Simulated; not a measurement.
# SrNbO3 (100): surface energy and levels

The task, for SrNbO3: cut the (100) surface, relax it and get its surface energy and levels.

Computed with an electronic-structure code (DFT PBE, scalar-relativistic, plane waves, PAW, unless a step's input says otherwise).

1 further run of the same task is left out (set aside as unsound or not needed).

## 1. The structure to begin with

Symmetry: Pm-3m, No. 221, cubic system. The conventional cell has a = 4.062 Å, b = 4.062 Å, c = 4.062 Å, α = 90.00°, β = 90.00°, γ = 90.00°. Around Sr (site symmetry m-3m) lie 12 O at 2.87 Å. Around Nb (site symmetry m-3m) lie 6 O at 2.03 Å. O (site symmetry 4/mmm) has 2 Nb at 2.03 Å and 4 Sr at 2.87 Å as nearest neighbours.

As a file:

```cif
data_structure
_symmetry_space_group_name_H-M 'Pm-3m'
_symmetry_Int_Tables_number 221
_cell_length_a 4.0620
_cell_length_b 4.0620
_cell_length_c 4.0620
_cell_angle_alpha 90.000
_cell_angle_beta 90.000
_cell_angle_gamma 90.000
_cell_volume 67.02
loop_
_atom_site_label
_atom_site_type_symbol
_atom_site_symmetry_multiplicity
_atom_site_Wyckoff_symbol
_atom_site_fract_x
_atom_site_fract_y
_atom_site_fract_z
_atom_site_occupancy
Sr1 Sr 1 b 0.50000 0.50000 0.50000 1
Nb1 Nb 1 a 0.00000 0.00000 0.00000 1
O1 O 3 d 0.00000 0.50000 0.00000 1
```

It goes back to an entry of the Materials Project, which need not be the stable form.

It is the result of an earlier relaxation at this level (volume 13.40 Å³/atom; gap on the mesh: none (metal)).

Bulk energy on matching settings, from an earlier run: -1961.1018 eV/atom.

## 2. The (100) slab

Planes are indexed in the bulk's conventional cell (Pm-3m (No. 221)), a = 4.062 Å, b = 4.062 Å, c = 4.062 Å, α = 90.00°, β = 90.00°, γ = 90.00°.

The slab is a (100) slab, 6.1 Å thick as cut, with 15 Å of vacuum; its outer planes are NbO2 (top) and SrO (bottom).

The slab as cut. Layers, bottom to top:

```csv
plane,atoms per cell,height over the lowest (Å)
1,SrO,0.00
2,NbO2,2.03
3,SrO,4.06
4,NbO2,6.09
```

## 3. Single point on the unrelaxed (100) slab

The cell repeats along c, and a dipole correction in the vacuum removes the field between the copies.

Contents of input.yaml:

```yaml
crystal:
  lattice:
    - [4.0620493124, 0.0, 0.0]
    - [0.0, 4.0620493124, 0.0]
    - [0.0, 0.0, 21.0930739685]
  atoms:
    - { symbol: Sr, position: [0.5, 0.5, 0.3555669511] }
    - { symbol: O, position: [0.0, 0.0, 0.3555669511] }
    - { symbol: Nb, position: [0.0, 0.0, 0.4518556504] }
    - { symbol: O, position: [0.5, 0.0, 0.4518556504] }
    - { symbol: O, position: [0.0, 0.5, 0.4518556504] }
    - { symbol: Sr, position: [0.5, 0.5, 0.5481443496] }
    - { symbol: O, position: [0.0, 0.0, 0.5481443496] }
    - { symbol: Nb, position: [0.0, 0.0, 0.6444330489] }
    - { symbol: O, position: [0.5, 0.0, 0.6444330489] }
    - { symbol: O, position: [0.0, 0.5, 0.6444330489] }
basis:
  ecutwfc: 420
kpoints:
  mp_grid: { grid: [9, 9, 1] }
hamiltonian:
  xc: pbe
scf:
  occupations: { method: gaussian, width: 0.1 }
output:
  forces: true
  stress: true
  eigenvalues: true
efield:
  axis: 3
  dipole_correction: true
```

Run with:

```
> dft run input.yaml --threads 1 --pin off --max-ram 2560MiB --backend cpu --events-out ev --progress --plain --runs-dir out
```

Log:

```text
Warning: RAYON_NUM_THREADS=1 ignored (pool sized by the plan → 1); use --threads N
Engine: dft, x86_64-unknown-linux-gnu
Pseudopotentials: kind: paw
Pseudopotential: Sr, paw, valence charge 10, recommended cutoff 420 eV (normal), Sr.paw
Pseudopotential: O, paw, valence charge 6, recommended cutoff 420 eV (normal), O.paw
Pseudopotential: Nb, paw, valence charge 13, recommended cutoff 420 eV (normal), Nb.paw
Functional definition: PBE
  parameter kappa = 0.804
  parameter beta = 0.06672455060314922
  exchange = pbe_x(kappa = kappa, mu = beta*pi^2/3)
  correlation = pbe_c(beta = beta)
Crystal: 10 atoms, lattice volume = 348.041 Å³
Basis set: ecut = 420 eV, 6815 PW (Γ), exchange–correlation on 60×60×288 points (8 copies of the dense FFT grid, shifted against one another)
Bands: 51, of which v1, the nominal top of the filled ones, is band 41 counted from 1 (40 counted from 0)
Symmetry: 8 space group operations
Space group: P4mm (ITA 99), of the structure as read, at distance tolerance 7.0e-5 Å
k-points: 15 of 81
Non-local potential: Sr, projectors of the file, l = 0: 3, l = 1: 2, l = 2: 2
Non-local potential: O, projectors of the file, l = 0: 2, l = 1: 2, l = 2: 1
Non-local potential: Nb, projectors of the file, l = 0: 3, l = 1: 2, l = 2: 2, l = 3: 1
PAW form: soft (Blöchl's): semilocal exchange-correlation on the pseudo side does not see the compensation charge
PAW one-centre angular grid: Sr, 110 points (default); XC on 64 Gauss nodes
PAW one-centre angular grid: O, 110 points (default); XC on 64 Gauss nodes
PAW one-centre angular grid: Nb, 590 points (default); XC on 64 Gauss nodes
Initial density: superposition of atomic densities (neutral atoms: chi_scale 0, normalization atom), corrected by the library's trained network
Initial wavefunctions: pseudopotential atomic-orbital guess
Functional: x = pbe(κ = 0.804, μ = 0.2195149727645171), c = pbe(β = 0.06672455060314922)
SCF iter   1: F=—  HF=-19608.640747 eV  |F-HF|=—  |Δ(HF+E_count)|=         —  Δρ=3.51e-3  dr2=3.37e-1  ethr=1.77e-3  p=-0.101 e·Å  D=-5.23e-2 V/Å  ΔV_dip=1.10 eV  dr2_dipole=1.70e-1  V_vac-E_F(+/−)=3.19/2.08 eV  ⟨swp⟩=13.5  Hψ=4426  notcnv=0
efield: sawtooth ramp at fractional position 0.9500 (placed from the atoms, in the widest stretch of the axis that holds none; the zero of the levels goes with the place), width 0.1000; the density the first Hamiltonian is built on has a dipole p = -0.101 e·Å; the dipole correction subtracts the counter field D = -5.23e-2 V/Å, which shifts the + side's vacuum level by +1.10 eV against the − side's; the planar-averaged density in the ramp window peaks in size at 6.6e-5 e/Å³
preconditioner: auto → LDOS  [metal: Δε(μ)=0.054 eV  Ē_g=12.107 eV  σ=0.100 eV  W_gap=0.30  n_scr=50 (ndim 8)  ℏωp=15.7 eV  f_vac=0.557  D(μ)=2.68/eV (n_scr^D=6)  β→1.0]
SCF iter   2: F=—  HF=-19608.677946 eV  |F-HF|=—  |Δ(HF+E_count)|=   3.72e-2  Δρ=6.80e-3  dr2=7.48e-1  ethr=4.10e-4  p=0.023 e·Å  D=1.18e-2 V/Å  ΔV_dip=-0.25 eV  dr2_dipole=2.15e-1  V_vac-E_F(+/−)=1.94/2.19 eV  ⟨swp⟩=3.3  Hψ=1333  notcnv=0  defer=37
SCF iter   3: F=—  HF=-19608.628105 eV  |F-HF|=—  |Δ(HF+E_count)|=   4.98e-2  Δρ=2.19e-3  dr2=6.82e-2  ethr=4.10e-4  p=-0.011 e·Å  D=-5.71e-3 V/Å  ΔV_dip=0.12 eV  dr2_dipole=9.09e-3  V_vac-E_F(+/−)=2.30/2.18 eV  ⟨swp⟩=2.2  Hψ=991  notcnv=0  defer=37
SCF iter   4: F=—  HF=-19608.625482 eV  |F-HF|=—  |Δ(HF+E_count)|=   2.62e-3  Δρ=1.49e-3  dr2=1.03e-2  ethr=8.32e-5  p=-0.008 e·Å  D=-3.98e-3 V/Å  ΔV_dip=0.08 eV  dr2_dipole=5.12e-4  V_vac-E_F(+/−)=2.32/2.23 eV  ⟨swp⟩=2.1  Hψ=1130  notcnv=0  defer=18
SCF iter   5: F=—  HF=-19608.624140 eV  |F-HF|=—  |Δ(HF+E_count)|=   1.34e-3  Δρ=3.75e-4  dr2=7.64e-4  ethr=1.26e-5  p=-0.005 e·Å  D=-2.49e-3 V/Å  ΔV_dip=0.05 eV  dr2_dipole=1.38e-5  V_vac-E_F(+/−)=2.30/2.24 eV  ⟨swp⟩=2.0  Hψ=1167  notcnv=0  defer=18
SCF iter   6: F=—  HF=-19608.624025 eV  |F-HF|=—  |Δ(HF+E_count)|=   1.15e-4  Δρ=1.04e-4  dr2=9.06e-5  ethr=9.32e-7  p=-0.005 e·Å  D=-2.69e-3 V/Å  ΔV_dip=0.06 eV  dr2_dipole=1.41e-5  V_vac-E_F(+/−)=2.30/2.24 eV  ⟨swp⟩=2.0  Hψ=1081  notcnv=0  defer=18
SCF iter   7: F=—  HF=-19608.624501 eV  |F-HF|=—  |Δ(HF+E_count)|=   4.76e-4  Δρ=1.46e-4  dr2=1.20e-4  ethr=1.10e-7  p=-0.004 e·Å  D=-2.22e-3 V/Å  ΔV_dip=0.05 eV  dr2_dipole=1.77e-5  V_vac-E_F(+/−)=2.31/2.26 eV  ⟨swp⟩=2.2  Hψ=1281  notcnv=0  defer=18
SCF iter   8: F=—  HF=-19608.624500 eV  |F-HF|=—  |Δ(HF+E_count)|=   5.18e-7  Δρ=4.24e-5  dr2=2.28e-5  ethr=1.10e-7  p=-0.003 e·Å  D=-1.34e-3 V/Å  ΔV_dip=0.03 eV  dr2_dipole=1.50e-5  V_vac-E_F(+/−)=2.30/2.27 eV  ⟨swp⟩=2.2  Hψ=1049  notcnv=0  defer=18
SCF iter   9: F=—  HF=-19608.624510 eV  |F-HF|=—  |Δ(HF+E_count)|=   9.16e-6  Δρ=6.01e-5  dr2=1.30e-5  ethr=2.78e-8  p=-0.001 e·Å  D=-5.18e-4 V/Å  ΔV_dip=0.01 eV  dr2_dipole=8.36e-10  V_vac-E_F(+/−)=2.30/2.29 eV  ⟨swp⟩=2.3  Hψ=1153  notcnv=0  defer=18
SCF iter  10: F=—  HF=-19608.624509 eV  |F-HF|=—  |Δ(HF+E_count)|=   1.06e-6  Δρ=1.34e-5  dr2=1.59e-6  ethr=1.59e-8  p=-0.001 e·Å  D=-3.58e-4 V/Å  ΔV_dip=0.01 eV  dr2_dipole=1.10e-8  V_vac-E_F(+/−)=2.30/2.29 eV  ⟨swp⟩=2.2  Hψ=1150  notcnv=0  defer=18
SCF iter  11: F=—  HF=-19608.624509 eV  |F-HF|=—  |Δ(HF+E_count)|=   3.40e-7  Δρ=6.00e-6  dr2=3.66e-7  ethr=1.94e-9  p=-0.001 e·Å  D=-3.14e-4 V/Å  ΔV_dip=0.01 eV  dr2_dipole=9.17e-8  V_vac-E_F(+/−)=2.30/2.29 eV  ⟨swp⟩=2.3  Hψ=981  notcnv=0  defer=18
SCF iter  12: F=—  HF=-19608.624509 eV  |F-HF|=—  |Δ(HF+E_count)|=   1.02e-7  Δρ=3.76e-6  dr2=2.13e-7  ethr=1.22e-10  p=-0.001 e·Å  D=-3.13e-4 V/Å  ΔV_dip=0.01 eV  dr2_dipole=9.83e-9  V_vac-E_F(+/−)=2.30/2.29 eV  ⟨swp⟩=18.5  Hψ=3783  notcnv=0
SCF iter  13: F=-19608.624509 eV  HF=-19608.624509 eV  |F-HF|=3.86e-8  |Δ(HF+E_count)|=   1.77e-7  Δρ=1.75e-6  dr2=5.30e-8  ethr=1.22e-10  p=-0.001 e·Å  D=-2.99e-4 V/Å  ΔV_dip=0.01 eV  dr2_dipole=1.19e-8  V_vac-E_F(+/−)=2.30/2.29 eV  ⟨swp⟩=6.6  Hψ=3271  notcnv=0
WARN: efield: at this solve's end the planar-averaged density reaches 1.31e-4 e/Å³ inside the ramp window [0.9026, 0.0974] (bound 1e-5 e/Å³); the window's nearer edge stands 5.45 Å from this solve's nearest atom along the axis. Its work functions, free energy, forces, stress, dipole, levels and responses can be off, and this figure does not tell by how much. The cell may have no vacuum along `efield.axis`. A short vacuum, a low `basis.ecutwfc` or `basis.ecutrho_ratio` and negative occupations (`scf.occupations.method`) can put density there. See the manual's quickstart, § The vacuum guard
SCF 1 converged in 13 iterations: F = -19608.624509 eV  dr2 = 5.30e-8
SCF converged after 13 iterations
Free energy (F): -19608.624509 eV
Harris-Foulkes:  -19608.624509 eV  (|F-HF|=3.86e-8)
Internal energy: -19608.612293 eV  (E = F + TS)
E sigma→0 (E₀):  -19608.618401 eV
Entropy (-TS):   -0.012216 eV (-1.222 meV/atom)
Fermi energy:    3.688297 eV
Dipole field:    D = -0.000410 V/Å  (p = -0.000788 e·Å, saw-weighted, corrected)
Work function:   Φ+ = 2.3034 eV   Φ− = 2.2925 eV (in doubt: plateau slope 1.6e-2 eV/Å)
Levels:          The Fermi level and band energies are counted from a zero that moves with the ramp; work functions are not
Vacuum region:   at the solve's end the planar-averaged density reaches 1.31e-4 e/Å³ inside the ramp window [0.9026, 0.0974] (bound 1e-5 e/Å³)
--- Per-component energies (eV) ---
  E_band       = -1114.637610
  E_kinetic    = 2321.233226
  E_local      = -55401.807503  (includes V_loc(G=0)·N_el)
  E_nonlocal   = 924.019868
  E_hartree    = 26430.862752
  E_xc         = -1139.870359
  E_vxc        = -1313.862967  (∫ρ·V_xc dr)
  E_paw        = -12480.833848  (= ΣΔE_a)
  E_vpaw       = -505.923876  (= ΣTr[D̂ρ^β])
  E_aug_tail   = 0.014613  (compensation charges beyond the density's cutoff)
  E_efield     = 0.000000  (sawtooth field / dipole correction)
  E_vefield    = 0.007489  (∫n·V_field dr)
  E_ewald      = 19737.768958
  E_smearing   = -0.012216  (= −TS)
  E_closure    = -0.000000  (closes the sum)
  Σ components = -19608.624509   (vs F -19608.624509, Δ=0.00e0)
--- Forces (eV/Å), atoms counted from 1 ---
  atom   1  Sr     0.00000000     0.00000000     0.69149794
  atom   2  O      0.00000000    -0.00000000     0.00937544
  atom   3  Nb    -0.00000000    -0.00000000    -0.76784488
  atom   4  O      0.00000000    -0.00000000     0.06887725
  atom   5  O      0.00000000    -0.00000000     0.06887725
  atom   6  Sr     0.00000000     0.00000000     0.67973270
  atom   7  O      0.00000000     0.00000000     0.64874445
  atom   8  Nb    -0.00000000    -0.00000000    -1.77068323
  atom   9  O      0.00000000     0.00000000     0.18579679
  atom  10  O      0.00000000     0.00000000     0.18579679
  max |Σ_I F_I| component: 1.70e-4 eV/Å
--- Stress (GPa, compression-positive) ---
       -2.912803       0.000000       0.000000
        0.000000      -2.912803       0.000000
        0.000000       0.000000      -2.031027
  P = ⅓ Tr σ = -2.6189 GPa (-26.189 kbar)
--- Band table (eV; the first three rows and the last of 15) ---
  k-point 0: bands = ["-53.1769", "-52.9972", "-33.3686", "-32.6046", "-29.3965", "-29.3411", "-29.3411", "-29.2089", "-29.0859", "-29.0859", "-16.9373", "-16.2834", "-16.2079", "-15.9155", "-15.5396", "-15.2762", "-15.2259", "-15.2259", "-14.6224", "-14.5797", "-14.5797", "-14.2709", "-3.3154", "-2.0853", "-2.0853", "-1.9130", "-1.7974", "-1.7974", "-1.3251", "-1.0970", "-0.9108", "-0.9108", "-0.6226", "-0.6226", "-0.4235", "-0.3462", "-0.1729", "-0.1729", "0.2668", "0.2668", "2.5669", "3.0874", "3.0874", "3.2033", "3.4535", "4.2409", "4.3175", "4.3175", "5.2924", "5.4302", "5.8413"]
  k-point 1: bands = ["-53.1767", "-52.9970", "-33.3674", "-32.6032", "-29.3963", "-29.3574", "-29.3405", "-29.2085", "-29.1009", "-29.0855", "-16.8848", "-16.2537", "-16.2139", "-15.8760", "-15.4981", "-15.3266", "-15.2573", "-15.2230", "-14.5761", "-14.5723", "-14.4951", "-14.2795", "-3.3183", "-2.4857", "-2.1358", "-2.1206", "-1.8551", "-1.6878", "-1.4037", "-1.1817", "-0.9560", "-0.9250", "-0.8302", "-0.7641", "-0.5688", "-0.3680", "-0.2167", "-0.1087", "-0.0037", "0.1221", "2.8770", "3.1068", "3.2920", "3.5161", "3.5759", "4.3160", "4.3302", "4.3778", "5.4730", "5.5854", "5.9937"]
  k-point 2: bands = ["-53.1762", "-52.9965", "-33.3644", "-32.5997", "-29.3984", "-29.3958", "-29.3391", "-29.2075", "-29.1385", "-29.0842", "-16.7910", "-16.2652", "-16.1255", "-15.7893", "-15.4628", "-15.3584", "-15.2484", "-15.2158", "-14.5670", "-14.4555", "-14.3369", "-14.2916", "-3.3300", "-3.0462", "-2.7599", "-2.2130", "-2.0598", "-2.0126", "-1.7314", "-1.5732", "-1.3224", "-1.0932", "-1.0223", "-0.8132", "-0.5052", "-0.3974", "-0.3320", "-0.3097", "-0.1031", "-0.0400", "3.1443", "3.6116", "3.8007", "3.9426", "4.2189", "4.3666", "4.5214", "4.6303", "5.9100", "5.9715", "6.3131"]
  k-point 14: bands = ["-53.1733", "-52.9938", "-33.3490", "-32.5811", "-29.4710", "-29.4709", "-29.3897", "-29.2044", "-29.2043", "-29.2011", "-16.1575", "-15.8405", "-15.8328", "-15.4432", "-15.2449", "-15.2293", "-14.9569", "-14.9287", "-14.5681", "-14.5538", "-14.3094", "-14.2995", "-4.2862", "-4.0849", "-3.9394", "-3.7173", "-3.4479", "-3.2292", "-3.1864", "-3.1187", "-2.9029", "-2.1948", "-2.1821", "-0.5001", "-0.4679", "-0.4582", "-0.0007", "0.1565", "0.1891", "0.9506", "5.1364", "5.2174", "5.2849", "5.5697", "5.5964", "5.8027", "6.0202", "6.1781", "6.4781", "6.5951", "6.9177"]
```

Run time: 30 s. Hardware: 1 thread of Intel Xeon Platinum 8259CL at 2.50GHz (Skylake/Cascade Lake), shared host; peak memory 0.63 GiB.

From the log: work function 2.30 eV. The log marks the vacuum level as in doubt, so these levels are not sound.

(Part 1 of 2 ends here.)
